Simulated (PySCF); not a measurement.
# Ways to converge the SCF of AtF

Do solver options change the result for AtF, or only the number of cycles?

Program: PySCF 2.14.0. Level of theory: method and basis as typed in the scripts. These are calculated values, not measurements.

5 further runs of the same task are left out: 1 for a known fault of the program, 4 that didn't finish.

## 1. Starting geometry

AtF: 2 atoms, charge 0, spin multiplicity 1.

Bond lengths: At1–F2 1.938 Å.

## 2. Base script

Input file input.py:

```python
from pyscf import gto, dft

mol = gto.M(
    atom='At 0 0 0; F 0 0 1.938',
    basis='sbkjc',
    ecp={'At': 'sbkjc', 'F': 'sbkjc'},
    charge=0,
    spin=0,
    verbose=4,
)
mf = dft.RKS(mol, xc='camb3lyp')
mf.kernel()
mf.dip_moment()
print('orbital energies (hartree):', mf.mo_energy[..., max(0, mol.nelec[1]-3):mol.nelec[0]+3].round(4))
```

Launch:

```console
python input.py
```

The log of this run is left out.

It gives: E(SCF) = -35.210319 Eh, 8 cycles, μ = 3.19 D.

The bond length is a typed value, not an optimised one.

## 3. DIIS space 4

Variant 1 changes DIIS space: default → 4.

Edit input.py of step 2 so:

```diff
@@ -11,2 +11,3 @@
 mf = dft.RKS(mol, xc='camb3lyp')
+mf.diis_space = 4
 mf.kernel()
```

Launch:

```console
python input.py
```

What it wrote, cut to the lines that bear on the results:

```text
[lines on the frontier levels of each cycle are left out]
PySCF version 2.14.0

[INPUT] verbose = 4
[INPUT] num. atoms = 2
[INPUT] num. electrons = 14
[INPUT] charge = 0
[INPUT] spin (= nelec alpha-beta = 2S) = 0
[INPUT] symmetry False subgroup None
[INPUT] Mole.unit = angstrom
[INPUT] Symbol           X                Y                Z      unit          X                Y                Z       unit  Magmom
[INPUT]  1 At     0.000000000000   0.000000000000   0.000000000000 AA    0.000000000000   0.000000000000   0.000000000000 Bohr   0.0
[INPUT]  2 F      0.000000000000   0.000000000000   1.938000000000 AA    0.000000000000   0.000000000000   3.662289229407 Bohr   0.0

nuclear repulsion = 13.3796095640248
number of shells = 8
number of NR pGTOs = 36
number of NR cGTOs = 16
basis = sbkjc
ecp = {'At': 'sbkjc', 'F': 'sbkjc'}

******** <class 'pyscf.dft.rks.RKS'> ********
method = RKS
initial guess = minao
damping factor = 0
level_shift factor = 0
DIIS = <class 'pyscf.scf.diis.CDIIS'>
diis_start_cycle = 1
diis_space = 4
diis_damp = 0
SCF conv_tol = 1e-09
SCF conv_tol_grad = None
SCF max_cycles = 50
direct_scf = True
direct_scf_tol = 1e-13
XC library pyscf.dft.libxc version 7.0.0
    S. Lehtola, C. Steigemann, M. J.T. Oliveira, and M. A.L. Marques.,  SoftwareX 7, 1–5 (2018)
XC functionals = camb3lyp
    T. Yanai, D. P. Tew, and N. C. Handy.,  Chem. Phys. Lett. 393, 51 (2004)
radial grids:
    Treutler-Ahlrichs [JCP 102, 346 (1995); DOI:10.1063/1.469408] (M4) radial grids

becke partition: Becke, JCP 88, 2547 (1988); DOI:10.1063/1.454033
pruning grids: <function nwchem_prune>
grids dens level: 3
symmetrized grids: False
atomic radii adjust function: <function treutler_atomic_radii_adjust>
small_rho_cutoff = 0
Set gradient conv threshold to 3.16228e-05
Initial guess from minao.
tot grids = 38272
init E= -34.0938801065375
cycle= 1 E= -34.2176444282734  delta_E= -0.124  |g|= 2.17  |ddm|= 3.27
cycle= 2 E= -34.2280068403343  delta_E= -0.0104  |g|= 1.94  |ddm|= 2.97
cycle= 3 E= -35.2079605671433  delta_E= -0.98  |g|= 0.0913  |ddm|=  1.8
cycle= 4 E= -35.2102933913307  delta_E= -0.00233  |g|= 0.00925  |ddm|= 0.0983
cycle= 5 E= -35.2103156760524  delta_E= -2.23e-05  |g|= 0.00391  |ddm|= 0.0132
cycle= 6 E= -35.2103187713652  delta_E= -3.1e-06  |g|= 0.000443  |ddm|= 0.00309
cycle= 7 E= -35.2103188117834  delta_E= -4.04e-08  |g|= 5.96e-06  |ddm|= 0.000426
cycle= 8 E= -35.210318811798  delta_E= -1.46e-11  |g|= 6.43e-07  |ddm|= 1.36e-05
Extra cycle  E= -35.2103188117983  delta_E= -2.63e-13  |g|= 6e-07  |ddm|= 1.63e-06
converged SCF energy = -35.2103188117983
Dipole moment(X, Y, Z, Debye): -0.00000, -0.00000, -3.18677
orbital energies (hartree): [-0.4981 -0.3354 -0.3354 -0.0844  0.1665  0.1665]
```

Run time: 1.3 s. Hardware: 1 thread, shared host.

Result: E(SCF) = -35.210319 Eh (no change), 8 cycles, μ = 3.19 D.

## 4. Damping 0.2

Variant 2 changes damping: none → 0.2.

Edit input.py of step 2 so:

```diff
@@ -11,2 +11,4 @@
 mf = dft.RKS(mol, xc='camb3lyp')
+mf.damp = 0.2
+mf.diis_start_cycle = 8
 mf.kernel()
```

Launch:

```console
python input.py
```

What it wrote:

```text
PySCF version 2.14.0

[INPUT] verbose = 4
[INPUT] num. atoms = 2
[INPUT] num. electrons = 14
[INPUT] charge = 0
[INPUT] spin (= nelec alpha-beta = 2S) = 0
[INPUT] symmetry False subgroup None
[INPUT] Mole.unit = angstrom
[INPUT] Symbol           X                Y                Z      unit          X                Y                Z       unit  Magmom
[INPUT]  1 At     0.000000000000   0.000000000000   0.000000000000 AA    0.000000000000   0.000000000000   0.000000000000 Bohr   0.0
[INPUT]  2 F      0.000000000000   0.000000000000   1.938000000000 AA    0.000000000000   0.000000000000   3.662289229407 Bohr   0.0

nuclear repulsion = 13.3796095640248
number of shells = 8
number of NR pGTOs = 36
number of NR cGTOs = 16
basis = sbkjc
ecp = {'At': 'sbkjc', 'F': 'sbkjc'}

******** <class 'pyscf.dft.rks.RKS'> ********
method = RKS
initial guess = minao
damping factor = 0.2
level_shift factor = 0
DIIS = <class 'pyscf.scf.diis.CDIIS'>
diis_start_cycle = 8
diis_space = 8
diis_damp = 0
SCF conv_tol = 1e-09
SCF conv_tol_grad = None
SCF max_cycles = 50
direct_scf = True
direct_scf_tol = 1e-13
XC library pyscf.dft.libxc version 7.0.0
    S. Lehtola, C. Steigemann, M. J.T. Oliveira, and M. A.L. Marques.,  SoftwareX 7, 1–5 (2018)
XC functionals = camb3lyp
    T. Yanai, D. P. Tew, and N. C. Handy.,  Chem. Phys. Lett. 393, 51 (2004)
radial grids:
    Treutler-Ahlrichs [JCP 102, 346 (1995); DOI:10.1063/1.469408] (M4) radial grids

becke partition: Becke, JCP 88, 2547 (1988); DOI:10.1063/1.454033
pruning grids: <function nwchem_prune>
grids dens level: 3
symmetrized grids: False
atomic radii adjust function: <function treutler_atomic_radii_adjust>
small_rho_cutoff = 0
Set gradient conv threshold to 3.16228e-05
Initial guess from minao.
tot grids = 38272
init E= -34.0938801065375
  HOMO = -0.0221840940946137  LUMO = 0.044979922659479  gap/eV = 1.82763
cycle= 1 E= -34.2176444282734  delta_E= -0.124  |g|= 2.17  |ddm|= 3.27
  HOMO = -0.298005648496551  LUMO = -0.197120792191179  gap/eV = 2.74522
cycle= 2 E= -34.6114000346229  delta_E= -0.394  |g|= 1.57  |ddm|= 2.64
  HOMO = -0.13037317380003  LUMO = -0.00344468577719736  gap/eV = 3.45390
cycle= 3 E= -34.6032834332252  delta_E= 0.00812  |g|= 1.69  |ddm|= 2.47
  HOMO = -0.303314051108365  LUMO = -0.157874354379242  gap/eV = 3.95762
cycle= 4 E= -34.8118429445958  delta_E= -0.209  |g|= 1.32  |ddm|= 2.25
  HOMO = -0.180889404618293  LUMO = -0.018515671320409  gap/eV = 4.41841
cycle= 5 E= -34.8113402194307  delta_E= 0.000503  |g|= 1.39  |ddm|= 2.03
  HOMO = -0.312324385201745  LUMO = -0.143825837249208  gap/eV = 4.58508
cycle= 6 E= -34.9350819802469  delta_E= -0.124  |g|= 1.11  |ddm|= 1.86
  HOMO = -0.219091314960655  LUMO = -0.0303125562916167  gap/eV = 5.13693
cycle= 7 E= -34.9392494642136  delta_E= -0.00417  |g|= 1.16  |ddm|= 1.69
  HOMO = -0.308697713874789  LUMO = -0.148578271254101  gap/eV = 4.35707
cycle= 8 E= -34.8440974311601  delta_E= 0.0952  |g|= 1.27  |ddm|= 1.81
  HOMO = -0.0425949727459412  LUMO = 0.033217746442684  gap/eV = 2.06297
cycle= 9 E= -34.2634471409054  delta_E= 0.581  |g|=  2.1  |ddm|=  2.5
  HOMO = -0.328197437610493  LUMO = -0.0962861609469658  gap/eV = 6.31063
cycle= 10 E= -35.2099317855943  delta_E= -0.946  |g|= 0.0254  |ddm|= 1.67
  HOMO = -0.338378490223517  LUMO = -0.0865642526291235  gap/eV = 6.85221
cycle= 11 E= -35.2102910075496  delta_E= -0.000359  |g|= 0.00907  |ddm|= 0.0735
  HOMO = -0.335251141913533  LUMO = -0.0842678642767667  gap/eV = 6.82960
cycle= 12 E= -35.2103186443726  delta_E= -2.76e-05  |g|= 0.000503  |ddm|= 0.0132
  HOMO = -0.335376154079621  LUMO = -0.0844618263963528  gap/eV = 6.82773
cycle= 13 E= -35.2103188056945  delta_E= -1.61e-07  |g|= 0.000171  |ddm|= 0.00126
  HOMO = -0.335360349752217  LUMO = -0.0844413105988513  gap/eV = 6.82785
cycle= 14 E= -35.2103188117706  delta_E= -6.08e-09  |g|= 1.09e-05  |ddm|= 0.000148
  HOMO = -0.335363532240759  LUMO = -0.0844434219999513  gap/eV = 6.82788
cycle= 15 E= -35.2103188117983  delta_E= -2.77e-11  |g|= 4.26e-07  |ddm|= 1.27e-05
  HOMO = -0.335363571530984  LUMO = -0.084443363271699  gap/eV = 6.82789
Extra cycle  E= -35.2103188117983  delta_E= -7.11e-15  |g|= 5.05e-07  |ddm|= 1.07e-06
converged SCF energy = -35.2103188117983
Dipole moment(X, Y, Z, Debye): -0.00000, -0.00000, -3.18677
orbital energies (hartree): [-0.4981 -0.3354 -0.3354 -0.0844  0.1665  0.1665]
```

Run time: 1.4 s. Hardware: 1 thread, shared host.

Result: E(SCF) = -35.210319 Eh (no change), 15 cycles, μ = 3.19 D.

The script also starts DIIS later, which adds to the count of cycles.

## 5. Second-order solver on

Variant 3 changes second-order solver: off → on.

Edit input.py of step 2 so:

```diff
@@ -11,2 +11,3 @@
 mf = dft.RKS(mol, xc='camb3lyp')
+mf = mf.newton()
 mf.kernel()
```

Launch:

```console
python input.py
```

What it wrote:

```text
PySCF version 2.14.0

[INPUT] verbose = 4
[INPUT] num. atoms = 2
[INPUT] num. electrons = 14
[INPUT] charge = 0
[INPUT] spin (= nelec alpha-beta = 2S) = 0
[INPUT] symmetry False subgroup None
[INPUT] Mole.unit = angstrom
[INPUT] Symbol           X                Y                Z      unit          X                Y                Z       unit  Magmom
[INPUT]  1 At     0.000000000000   0.000000000000   0.000000000000 AA    0.000000000000   0.000000000000   0.000000000000 Bohr   0.0
[INPUT]  2 F      0.000000000000   0.000000000000   1.938000000000 AA    0.000000000000   0.000000000000   3.662289229407 Bohr   0.0

nuclear repulsion = 13.3796095640248
number of shells = 8
number of NR pGTOs = 36
number of NR cGTOs = 16
basis = sbkjc
ecp = {'At': 'sbkjc', 'F': 'sbkjc'}

******** <class 'pyscf.soscf.newton_ah.SecondOrderRKS'> ********
method = SecondOrderRKS
initial guess = minao
damping factor = 0
level_shift factor = 0
DIIS = <class 'pyscf.scf.diis.CDIIS'>
diis_start_cycle = 1
diis_space = 8
diis_damp = 0
SCF conv_tol = 1e-09
SCF conv_tol_grad = None
SCF max_cycles = 50
direct_scf = True
direct_scf_tol = 1e-13
XC library pyscf.dft.libxc version 7.0.0
    S. Lehtola, C. Steigemann, M. J.T. Oliveira, and M. A.L. Marques.,  SoftwareX 7, 1–5 (2018)
XC functionals = camb3lyp
    T. Yanai, D. P. Tew, and N. C. Handy.,  Chem. Phys. Lett. 393, 51 (2004)
radial grids:
    Treutler-Ahlrichs [JCP 102, 346 (1995); DOI:10.1063/1.469408] (M4) radial grids

becke partition: Becke, JCP 88, 2547 (1988); DOI:10.1063/1.454033
pruning grids: <function nwchem_prune>
grids dens level: 3
symmetrized grids: False
atomic radii adjust function: <function treutler_atomic_radii_adjust>
small_rho_cutoff = 0
******** <class 'pyscf.dft.rks.RKS'> Newton solver flags ********
SCF tol = 1e-09
conv_tol_grad = None
max. SCF cycles = 50
direct_scf = True
direct_scf_tol = 1e-13
max_cycle_inner = 12
max_stepsize = 0.05
ah_start_tol = 1e+09
ah_level_shift = 0
ah_conv_tol = 1e-12
ah_lindep = 1e-14
ah_start_cycle = 1
ah_max_cycle = 40
ah_grad_trust_region = 2.5
kf_interval = 4
kf_trust_region = 5
canonicalization = True
Set conv_tol_grad to 3.16228e-05
Initial guess from minao.
tot grids = 38272
  HOMO = -0.0221840940946137  LUMO = 0.044979922659479  gap/eV = 1.82763
Initial guess E= -34.2176444282734  |g|= 2.17493
macro= 0  E= -35.0861017067053  delta_E= -0.868457  |g|= 0.874444  3 KF 14 JK
macro= 1  E= -35.2101247493214  delta_E= -0.124023  |g|= 0.0611696  3 KF 9 JK
macro= 2  E= -35.2103188116139  delta_E= -0.000194062  |g|= 0.00280285  2 KF 8 JK
macro= 3  E= -35.2103188117682  delta_E= -1.54252e-10  |g|= 1.95792e-05  1 KF 3 JK
Canonicalize SCF orbitals
macro X = 4  E=-35.2103188117682  |g|= 1.95792e-05  total 10 KF 39 JK
converged SCF energy = -35.2103188117682
Dipole moment(X, Y, Z, Debye):  0.00000,  0.00000, -3.18678
orbital energies (hartree): [-0.4981 -0.3354 -0.3354 -0.0844  0.1665  0.1665]
```

Run time: 1.9 s. Hardware: 1 thread, shared host.

This run: E(SCF) = -35.210319 Eh (no change), 4 macro-iterations, μ = 3.19 D.

## 6. DIIS space 12

Variant 4 changes DIIS space: default → 12.

Edit input.py of step 2 so:

```diff
@@ -11,2 +11,3 @@
 mf = dft.RKS(mol, xc='camb3lyp')
+mf.diis_space = 12
 mf.kernel()
```

Launch:

```console
python input.py
```

What it wrote, cut to the lines that bear on the results:

```text
[lines on the frontier levels of each cycle are left out]
PySCF version 2.14.0

[INPUT] verbose = 4
[INPUT] num. atoms = 2
[INPUT] num. electrons = 14
[INPUT] charge = 0
[INPUT] spin (= nelec alpha-beta = 2S) = 0
[INPUT] symmetry False subgroup None
[INPUT] Mole.unit = angstrom
[INPUT] Symbol           X                Y                Z      unit          X                Y                Z       unit  Magmom
[INPUT]  1 At     0.000000000000   0.000000000000   0.000000000000 AA    0.000000000000   0.000000000000   0.000000000000 Bohr   0.0
[INPUT]  2 F      0.000000000000   0.000000000000   1.938000000000 AA    0.000000000000   0.000000000000   3.662289229407 Bohr   0.0

nuclear repulsion = 13.3796095640248
number of shells = 8
number of NR pGTOs = 36
number of NR cGTOs = 16
basis = sbkjc
ecp = {'At': 'sbkjc', 'F': 'sbkjc'}

******** <class 'pyscf.dft.rks.RKS'> ********
method = RKS
initial guess = minao
damping factor = 0
level_shift factor = 0
DIIS = <class 'pyscf.scf.diis.CDIIS'>
diis_start_cycle = 1
diis_space = 12
diis_damp = 0
SCF conv_tol = 1e-09
SCF conv_tol_grad = None
SCF max_cycles = 50
direct_scf = True
direct_scf_tol = 1e-13
XC library pyscf.dft.libxc version 7.0.0
    S. Lehtola, C. Steigemann, M. J.T. Oliveira, and M. A.L. Marques.,  SoftwareX 7, 1–5 (2018)
XC functionals = camb3lyp
    T. Yanai, D. P. Tew, and N. C. Handy.,  Chem. Phys. Lett. 393, 51 (2004)
radial grids:
    Treutler-Ahlrichs [JCP 102, 346 (1995); DOI:10.1063/1.469408] (M4) radial grids

becke partition: Becke, JCP 88, 2547 (1988); DOI:10.1063/1.454033
pruning grids: <function nwchem_prune>
grids dens level: 3
symmetrized grids: False
atomic radii adjust function: <function treutler_atomic_radii_adjust>
small_rho_cutoff = 0
Set gradient conv threshold to 3.16228e-05
Initial guess from minao.
tot grids = 38272
init E= -34.0938801065375
cycle= 1 E= -34.2176444282734  delta_E= -0.124  |g|= 2.17  |ddm|= 3.27
cycle= 2 E= -34.2280068403343  delta_E= -0.0104  |g|= 1.94  |ddm|= 2.97
cycle= 3 E= -35.2079605671433  delta_E= -0.98  |g|= 0.0913  |ddm|=  1.8
cycle= 4 E= -35.2102933913307  delta_E= -0.00233  |g|= 0.00925  |ddm|= 0.0983
cycle= 5 E= -35.2103156760524  delta_E= -2.23e-05  |g|= 0.00391  |ddm|= 0.0132
cycle= 6 E= -35.2103187762869  delta_E= -3.1e-06  |g|= 0.000422  |ddm|= 0.00315
cycle= 7 E= -35.2103188117868  delta_E= -3.55e-08  |g|= 6.1e-06  |ddm|= 0.000352
cycle= 8 E= -35.2103188117964  delta_E= -9.65e-12  |g|= 2.95e-06  |ddm|= 1.21e-05
Extra cycle  E= -35.2103188117947  delta_E= 1.71e-12  |g|= 4.21e-06  |ddm|= 5.66e-06
converged SCF energy = -35.2103188117947
Dipole moment(X, Y, Z, Debye): -0.00000, -0.00000, -3.18679
orbital energies (hartree): [-0.4981 -0.3354 -0.3354 -0.0844  0.1665  0.1665]
```

Run time: 1.1 s. Hardware: 1 thread, shared host.

Outcome: E(SCF) = -35.210319 Eh (no change), 8 cycles, μ = 3.19 D.

## 7. Comparison

| run | E(SCF) (hartree) | from base (eV) | cycles | gap (eV) | SCF dipole (D) |
| --- | --- | --- | --- | --- | --- |
| base | -35.210319 | 0 | 8 | 6.83 | 3.19 |
| DIIS space 4 | -35.210319 | 0.0000 | 8 | 6.83 | 3.19 |
| damping 0.2 | -35.210319 | 0.0000 | 15 | 6.83 | 3.19 |
| second-order solver on | -35.210319 | 0.0000 | 4 macro | 6.83 | 3.19 |
| DIIS space 12 | -35.210319 | 0.0000 | 8 | 6.83 | 3.19 |

Wall time on 1 thread, shared host, start-up included: base 1.2 s; DIIS space 4 1.3 s; damping 0.2 1.4 s; second-order solver on 1.9 s; DIIS space 12 1.1 s.

Distance from each run's final energy (log10 hartree) by cycle:

```csv
run,cycle 1,cycle 2,cycle 3,cycle 5,cycle 8,cycle 12
base,0.0,0.0,-2.6,-5.5,< -11,done
DIIS space 4,0.0,0.0,-2.6,-5.5,< -11,done
damping 0.2,0.0,-0.2,-0.2,-0.4,-0.4,-6.8
second-order solver on,-0.9,-3.7,-9.8,done,done,done
DIIS space 12,0.0,0.0,-2.6,-5.5,< -11,done
```

What this shows: With DIIS space 4 or damping 0.2 or second-order solver on or DIIS space 12 the SCF ends at the base energy. The base needs 8 cycles and the run with damping 0.2 needs 15. The cycles with DIIS space 12 repeat those of the base digit for digit, so the setting never acted.
